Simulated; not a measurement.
# MoPd (R-3m): a series of runs

Runs on MoPd. Level: LDA. Tasks: single point, equation of state.

Program: an electronic-structure code. These are calculated values, not measurements. Logs are shortened: lines on timing, memory, paths and dates and some standing lists are left out, and cuts for length are marked.

### 1 The crystal as given

It takes space group R-3m (No. 166, trigonal). The conventional cell has a = 2.775 Å, b = 2.775 Å, c = 13.934 Å, α = 90.00°, β = 90.00°, γ = 120.00°. Pd (site symmetry -3m) has 6 Pd at 2.78 Å and 6 Mo at 2.82 Å as nearest neighbours. Around Mo (site symmetry -3m) lie 6 Mo at 2.78 Å and 6 Pd at 2.82 Å.

The cell comes from a database or a generator and needn't be the stable form of this composition.

### 2 Single point, LDA, 14.56 Å³/atom (volume scaled by 0.94)

File input.yaml:

```yaml
crystal:
  lattice:
    - [1.3593402635, 0.784815467, 4.5499533268]
    - [-1.3593402635, 0.784815467, 4.5499533268]
    - [0.0, -1.5696309341, 4.5499533268]
  atoms:
    - { symbol: Pd, position: [0.5, 0.5, 0.5] }
    - { symbol: Mo, position: [0.0, 0.0, 0.0] }
kpoints:
  mp_grid: { grid: [11, 11, 11] }
scf:
  occupations: { method: fermi_dirac, width: 0.05 }
hamiltonian:
  xc: lda
  pseudopotentials: { kind: all_electron, lapw: { basis_error: 0.001 } }
output:
  forces: true
  stress: true
  eigenvalues: true
```

Potentials or basis: all-electron LAPW, scalar-relativistic.

On the command line:

```bash
$ dft run input.yaml --threads 1 --pin off --max-ram 3072MiB --backend cpu --events-out ev --progress --plain --runs-dir out
```

Standard output:

```text
Warning: RAYON_NUM_THREADS=1 ignored (pool sized by the plan → 1); use --threads N
LAPW: plane waves up to 8.475 Å⁻¹, error target 1.0e-3 eV per atom; small_component_spin mean_spin; Mo in spheres of 1.359 Å, 30 of its electrons in bands, Dirac shells []; Pd in spheres of 1.359 Å, 28 of its electrons in bands, Dirac shells [] (how accurate: hamiltonian.pseudopotentials.lapw.basis_error, Limitations)
Engine: dft, x86_64-unknown-linux-gnu
Pseudopotentials: kind: all_electron
Pseudopotential: Pd, LAPW, valence charge 28, lapw/all_electron/scalar/gaussian/Pd, Koelling and Harmon's equation, gaussian nucleus
Pseudopotential: Mo, LAPW, valence charge 30, lapw/all_electron/scalar/gaussian/Mo, Koelling and Harmon's equation, gaussian nucleus
Functional definition: SPW92
  exchange = slater_x
  correlation = pw_c
Crystal: 2 atoms, lattice volume = 29.124 Å³
Basis set: ecut = 273.68393571136363 eV, 325 PW (Γ), FFT grids on a1−a3, a2−a3, a3, exchange–correlation at level 2
Bands: 35, of which v1, the nominal top of the filled ones, is band 29 counted from 1 (28 counted from 0)
Symmetry: 12 space group operations
Space group: R-3m (ITA 166), of the structure as read, at distance tolerance 3.1e-5 Å
k-points: 146 of 1331
Non-local potential: Pd, projectors of the file, none
Non-local potential: Mo, projectors of the file, none
Initial density: superposition of atomic densities (chi_scale 0.1, normalization cell, long waves kept (reshape's long-wave potential 0.00 eV rms))
Initial wavefunctions: plane waves of lowest kinetic energy (no species holds an atomic orbital)
Functional: x = slater, c = lda
iter 1 solved again at ethr=3.43e-2 eV; its pass at ethr=1.00e-1 eV (dr2=1.99e1 eV) is discarded
SCF iter   1: F=—  HF=-247247.874915 eV  |F-HF|=—  |Δ(HF+E_count)|=         —  Δρ=1.43e-1  dr2=1.99e1  ethr=3.43e-2  ⟨swp⟩=2.0  Hψ=29836  notcnv=0
preconditioner: auto → Kerker (q_TF=auto, 3.060 Å⁻¹)  [metal: Δε(μ)=0.008 eV  Ē_g=8.679 eV  σ=0.050 eV  W_gap=0.04  n_scr=16 (ndim 8)  ℏωp=27.5 eV  f_vac=0.000  D(μ)=2.33/eV (n_scr^D=28)]
SCF iter   2: F=—  HF=-247252.021901 eV  |F-HF|=—  |Δ(HF+E_count)|=    4.15e0  Δρ=1.13e-1  dr2=1.05e1  ethr=3.43e-2  ⟨swp⟩=2.4  Hψ=13953  notcnv=0
SCF iter   3: F=—  HF=-247244.150347 eV  |F-HF|=—  |Δ(HF+E_count)|=    7.87e0  Δρ=5.00e-2  dr2=1.57e0  ethr=1.80e-2  ⟨swp⟩=2.0  Hψ=13870  notcnv=0
SCF iter   4: F=—  HF=-247243.903773 eV  |F-HF|=—  |Δ(HF+E_count)|=   2.47e-1  Δρ=6.50e-2  dr2=4.63e0  ethr=2.71e-3  ⟨swp⟩=2.7  Hψ=14707  notcnv=0
SCF iter   5: F=—  HF=-247243.558234 eV  |F-HF|=—  |Δ(HF+E_count)|=   3.46e-1  Δρ=4.45e-2  dr2=2.15e0  ethr=2.71e-3  ⟨swp⟩=2.0  Hψ=13747  notcnv=0
SCF iter   6: F=—  HF=-247243.341156 eV  |F-HF|=—  |Δ(HF+E_count)|=   2.17e-1  Δρ=2.26e-2  dr2=5.51e-1  ethr=2.71e-3  ⟨swp⟩=2.0  Hψ=13686  notcnv=0
iter 7 solved again at ethr=4.08e-5 eV; its pass at ethr=9.50e-4 eV (dr2=2.37e-2 eV) is discarded
SCF iter   7: F=—  HF=-247243.258612 eV  |F-HF|=—  |Δ(HF+E_count)|=         —  Δρ=4.87e-3  dr2=2.37e-2  ethr=4.08e-5  ⟨swp⟩=2.0  Hψ=25964  notcnv=0
the basis was enlarged: its passes take 484.1 KiB over the memory plan, 1 of 1 planned eigensolver slots
SCF iter   8: F=—  HF=-247243.255542 eV  |F-HF|=—  |Δ(HF+E_count)|=   3.07e-3  Δρ=1.80e-3  dr2=2.35e-3  ethr=4.08e-5  ⟨swp⟩=2.0  Hψ=14982  notcnv=0
SCF iter   9: F=—  HF=-247243.255211 eV  |F-HF|=—  |Δ(HF+E_count)|=   3.31e-4  Δρ=5.02e-4  dr2=8.60e-5  ethr=4.06e-6  ⟨swp⟩=2.0  Hψ=14982  notcnv=0
SCF iter  10: F=—  HF=-247243.255306 eV  |F-HF|=—  |Δ(HF+E_count)|=   9.58e-5  Δρ=8.07e-4  dr2=6.59e-4  ethr=1.48e-7  ⟨swp⟩=2.0  Hψ=14981  notcnv=0
SCF iter  11: F=—  HF=-247243.255203 eV  |F-HF|=—  |Δ(HF+E_count)|=   1.03e-4  Δρ=1.87e-4  dr2=3.12e-5  ethr=1.48e-7  ⟨swp⟩=2.0  Hψ=14982  notcnv=0
SCF iter  12: F=—  HF=-247243.255197 eV  |F-HF|=—  |Δ(HF+E_count)|=   6.03e-6  Δρ=3.40e-5  dr2=9.77e-7  ethr=5.38e-8  ⟨swp⟩=2.0  Hψ=14981  notcnv=0
SCF iter  13: F=-247243.255197 eV  HF=-247243.255197 eV  |F-HF|=5.66e-8  |Δ(HF+E_count)|=   1.62e-7  Δρ=1.30e-5  dr2=7.39e-8  ethr=1.68e-9  ⟨swp⟩=2.0  Hψ=14981  notcnv=0
SCF 1 converged in 13 iterations: F = -247243.255197 eV  dr2 = 7.39e-8
SCF converged after 13 iterations
Free energy (F): -247243.255197 eV
Harris-Foulkes:  -247243.255197 eV  (|F-HF|=5.66e-8)
Internal energy: -247243.233718 eV  (E = F + TS)
E sigma→0 (E₀):  -247243.244458 eV
Entropy (-TS):   -0.021479 eV (-10.740 meV/atom)
Fermi energy:    23.624197 eV
--- Per-component energies (eV) ---
  E_band       = -7169.013825
  E_kinetic    = 257150.730224
  E_xc         = -7050.029866
  E_electrostatic = -497343.934076  (all electrons and nuclei)
  E_smearing   = -0.021479  (= −TS)
  E_closure    = 0.000000  (closes the sum)
  E_atoms      = -247226.128312  (free atoms, spherical and without spin; not in F)
  Σ components = -247243.255197   (vs F -247243.255197, Δ=0.00e0)
  Basis errors (estimates in eV, not in F): energy 1.7e-4 per atom: plane waves 1.4e-4 (6.9e-5 summed), levels above the bands 1.4e-106, relativity 5.8e-9, radial functions 3.5e-5, core shells 1.9e-7; eigenvalues (radial functions only) 2.3e-6; not estimated: angular momenta, meshes, grids; target (lapw.basis_error) 1.0e-3; muffin-tin radii Mo 1.359 Å, Pd 1.359 Å
--- Forces (eV/Å), atoms counted from 1 ---
  atom   1  Pd     0.00000000     0.00000000    -0.00000000
  atom   2  Mo    -0.00000000     0.00000000    -0.00000000
  max |Σ_I F_I| component: 3.16e-30 eV/Å
--- Stress (GPa, compression-positive) ---
       -0.645238       0.000000       0.000000
        0.000000      -0.645238       0.000000
        0.000000       0.000000      -1.512035
  P = ⅓ Tr σ = -0.9342 GPa (-9.342 kbar)
--- Band table (eV; the first three rows and the last of 146) ---
  k-point 0: bands = ["-351.5469", "-351.5041", "-351.5041", "-301.8990", "-301.8529", "-301.8529", "-301.7613", "-301.7613", "-194.0972", "-194.0972", "-194.0872", "-194.0549", "-194.0549", "-61.2063", "-37.3032", "-27.1616", "-26.7287", "-26.7287", "-11.5227", "-10.5978", "-10.5978", "15.8186", "17.6736", "20.0913", "20.0913", "20.8293", "21.0784", "21.0784", "23.4985", "23.4985", "24.1739", "26.3643", "26.3643", "32.6516", "37.1090"]
  k-point 1: bands = ["-351.5469", "-351.5041", "-351.5041", "-301.8990", "-301.8529", "-301.8529", "-301.7613", "-301.7613", "-194.0972", "-194.0972", "-194.0872", "-194.0549", "-194.0549", "-61.2028", "-37.2848", "-27.1573", "-26.7578", "-26.7358", "-11.5067", "-10.7182", "-10.6249", "16.1229", "17.9110", "19.9520", "20.2701", "20.7818", "21.0005", "21.1131", "23.0809", "23.6861", "23.7286", "26.2284", "27.2490", "32.6151", "37.8146"]
  k-point 2: bands = ["-351.5469", "-351.5041", "-351.5041", "-301.8990", "-301.8529", "-301.8529", "-301.7613", "-301.7613", "-194.0972", "-194.0972", "-194.0872", "-194.0549", "-194.0549", "-61.1936", "-37.2351", "-27.1458", "-26.8355", "-26.7548", "-11.4634", "-11.0343", "-10.6970", "16.9453", "18.4726", "19.6701", "20.1349", "20.7602", "21.1773", "21.2651", "22.3819", "23.0632", "24.4504", "25.8723", "28.7485", "32.7204", "38.9099"]
  k-point 145: bands = ["-351.5469", "-351.5041", "-351.5041", "-301.8990", "-301.8529", "-301.8529", "-301.7613", "-301.7613", "-194.0972", "-194.0972", "-194.0872", "-194.0549", "-194.0549", "-61.2028", "-37.2868", "-27.1490", "-26.7580", "-26.7358", "-11.5328", "-10.7181", "-10.6256", "17.4730", "18.3528", "19.6783", "20.0100", "20.4026", "20.7669", "21.5242", "22.4664", "22.7142", "23.2415", "25.7565", "25.8114", "36.9733", "38.8962"]
```

It took 93 s on 1 thread of Intel Xeon Platinum 8259CL at 2.50GHz (Skylake/Cascade Lake), shared host; peak memory 0.68 GiB.

Results:

- Free energy: -247243.2552 eV
- Pressure: -0.9 GPa
- Band gap on the k mesh: none (metal or under the smearing width)

### 3 Single point, LDA, 14.87 Å³/atom (volume scaled by 0.96)

input.yaml, as its differences from that of step 2:

```diff
@@ -2,5 +2,5 @@
   lattice:
-    - [1.3593402635, 0.784815467, 4.5499533268]
-    - [-1.3593402635, 0.784815467, 4.5499533268]
-    - [0.0, -1.5696309341, 4.5499533268]
+    - [1.3689133977, 0.7903425186, 4.5819963073]
+    - [-1.3689133977, 0.7903425186, 4.5819963073]
+    - [0.0, -1.5806850373, 4.5819963073]
   atoms:
```

Potentials or basis: all-electron LAPW, scalar-relativistic.

On the command line:

```bash
$ dft run input.yaml --threads 1 --pin off --max-ram 3072MiB --backend cpu --events-out ev --progress --plain --runs-dir out
```

It took 1.8 min on 1 thread of Intel Xeon Platinum 8259CL at 2.50GHz (Skylake/Cascade Lake), shared host; peak memory 0.66 GiB.

Results (log left out):

| Quantity | Value |
| --- | --- |
| Free energy | -247243.2413 eV |
| Pressure | -6.2 GPa |
| Band gap on the k mesh | none (metal or under the smearing width) |

### 4 Single point, LDA, 15.18 Å³/atom (volume scaled by 0.98)

input.yaml, as its differences from that of step 3:

```diff
@@ -2,5 +2,5 @@
   lattice:
-    - [1.3689133977, 0.7903425186, 4.5819963073]
-    - [-1.3689133977, 0.7903425186, 4.5819963073]
-    - [0.0, -1.5806850373, 4.5819963073]
+    - [1.3783544781, 0.7957933289, 4.6135972805]
+    - [-1.3783544781, 0.7957933289, 4.6135972805]
+    - [0.0, -1.5915866579, 4.6135972805]
   atoms:
```

On the command line:

```bash
$ dft run input.yaml --threads 1 --pin off --max-ram 3072MiB --backend cpu --events-out ev --progress --plain --runs-dir out
```

It took 93 s on 1 thread of Intel Xeon Platinum 8259CL at 2.50GHz (Skylake/Cascade Lake), shared host; peak memory 0.67 GiB.

The run converged. Its results:

```yaml
Free_energy: -247243.2083 eV
Pressure: -10.8 GPa
Band_gap_on_the_k_mesh: none (metal or under the smearing width)
```

### 5 Single point, LDA, 15.49 Å³/atom

input.yaml, as its differences from that of step 4:

```diff
@@ -2,5 +2,5 @@
   lattice:
-    - [1.3783544781, 0.7957933289, 4.6135972805]
-    - [-1.3783544781, 0.7957933289, 4.6135972805]
-    - [0.0, -1.5915866579, 4.6135972805]
+    - [1.3876679665, 0.801170474, 4.6447711807]
+    - [-1.3876679665, 0.801170474, 4.6447711807]
+    - [0.0, -1.602340948, 4.6447711807]
   atoms:
```

On the command line:

```bash
$ dft run input.yaml --threads 1 --pin off --max-ram 3072MiB --backend cpu --events-out ev --progress --plain --runs-dir out
```

It took 97 s on 1 thread of Intel Xeon Platinum 8259CL at 2.50GHz (Skylake/Cascade Lake), shared host; peak memory 0.64 GiB.

It converged, with:

- Free energy: -247243.1586 eV
- Pressure: -14.9 GPa
- Band gap on the k mesh: none (metal or under the smearing width)

### 6 Single point, LDA, 15.80 Å³/atom (volume scaled by 1.02)

input.yaml, as its differences from that of step 5:

```diff
@@ -2,5 +2,5 @@
   lattice:
-    - [1.3876679665, 0.801170474, 4.6447711807]
-    - [-1.3876679665, 0.801170474, 4.6447711807]
-    - [0.0, -1.602340948, 4.6447711807]
+    - [1.3968580884, 0.8064763934, 4.6755321512]
+    - [-1.3968580884, 0.8064763934, 4.6755321512]
+    - [0.0, -1.6129527867, 4.6755321512]
   atoms:
```

Potentials or basis: all-electron LAPW, scalar-relativistic.

On the command line:

```bash
$ dft run input.yaml --threads 1 --pin off --max-ram 3072MiB --backend cpu --events-out ev --progress --plain --runs-dir out
```

It took 90 s on 1 thread of Intel Xeon Platinum 8259CL at 2.50GHz (Skylake/Cascade Lake), shared host; peak memory 0.65 GiB.

It converged, with:

```yaml
Free_energy: -247243.0940 eV
Pressure: -18.5 GPa
Band_gap_on_the_k_mesh: none (metal or under the smearing width)
```

### 7 Single point, LDA, 16.11 Å³/atom (volume scaled by 1.04)

input.yaml, as its differences from that of step 6:

```diff
@@ -2,5 +2,5 @@
   lattice:
-    - [1.3968580884, 0.8064763934, 4.6755321512]
-    - [-1.3968580884, 0.8064763934, 4.6755321512]
-    - [0.0, -1.6129527867, 4.6755321512]
+    - [1.4059288496, 0.8117133998, 4.7058936003]
+    - [-1.4059288496, 0.8117133998, 4.7058936003]
+    - [0.0, -1.6234267996, 4.7058936003]
   atoms:
```

On the command line:

```bash
$ dft run input.yaml --threads 1 --pin off --max-ram 3072MiB --backend cpu --events-out ev --progress --plain --runs-dir out
```

Run time: 82 s. Hardware: 1 thread of Intel Xeon Platinum 8259CL at 2.50GHz (Skylake/Cascade Lake), shared host; peak memory 0.65 GiB.

It converged, with:

```yaml
Free_energy: -247243.0163 eV
Pressure: -21.7 GPa
Band_gap_on_the_k_mesh: none (metal or under the smearing width)
```

### 8 Single point, LDA, 16.42 Å³/atom (volume scaled by 1.06)

input.yaml, as its differences from that of step 7:

```diff
@@ -2,5 +2,5 @@
   lattice:
-    - [1.4059288496, 0.8117133998, 4.7058936003]
-    - [-1.4059288496, 0.8117133998, 4.7058936003]
-    - [0.0, -1.6234267996, 4.7058936003]
+    - [1.4148840519, 0.8168836882, 4.7358682531]
+    - [-1.4148840519, 0.8168836882, 4.7358682531]
+    - [0.0, -1.6337673765, 4.7358682531]
   atoms:
```

On the command line:

```bash
$ dft run input.yaml --threads 1 --pin off --max-ram 3072MiB --backend cpu --events-out ev --progress --plain --runs-dir out
```

Run time: 88 s. Hardware: 1 thread of Intel Xeon Platinum 8259CL at 2.50GHz (Skylake/Cascade Lake), shared host; peak memory 0.65 GiB.

The run converged. Its results:

```yaml
Free_energy: -247242.9270 eV
Pressure: -24.4 GPa
Band_gap_on_the_k_mesh: none (metal or under the smearing width)
```

### 9 Equation of state, LDA

Potentials or basis: all-electron LAPW, scalar-relativistic.

This step only gathers the single runs of the series.

Results:

```yaml
Equilibrium_volume: "14.51 Å³/atom (rough: see the caveat)"
Bulk_modulus_at_fixed_shape_and_positions: 266 GPa (rough)
```

Energy against volume, from the lowest point:
```
volume (Å³/atom)  energy (meV/atom)
          14.562               0.00
          14.872               6.96
          15.182              23.43
          15.492              48.30
          15.801              80.61
          16.111             119.47
          16.421             164.10
```

Caveat: the minimum lies near or beyond the end of the volumes run; the cell was scaled at fixed shape and fractional positions, which overstates the stiffness of a crystal with free parameters, most of all of layers and chains.
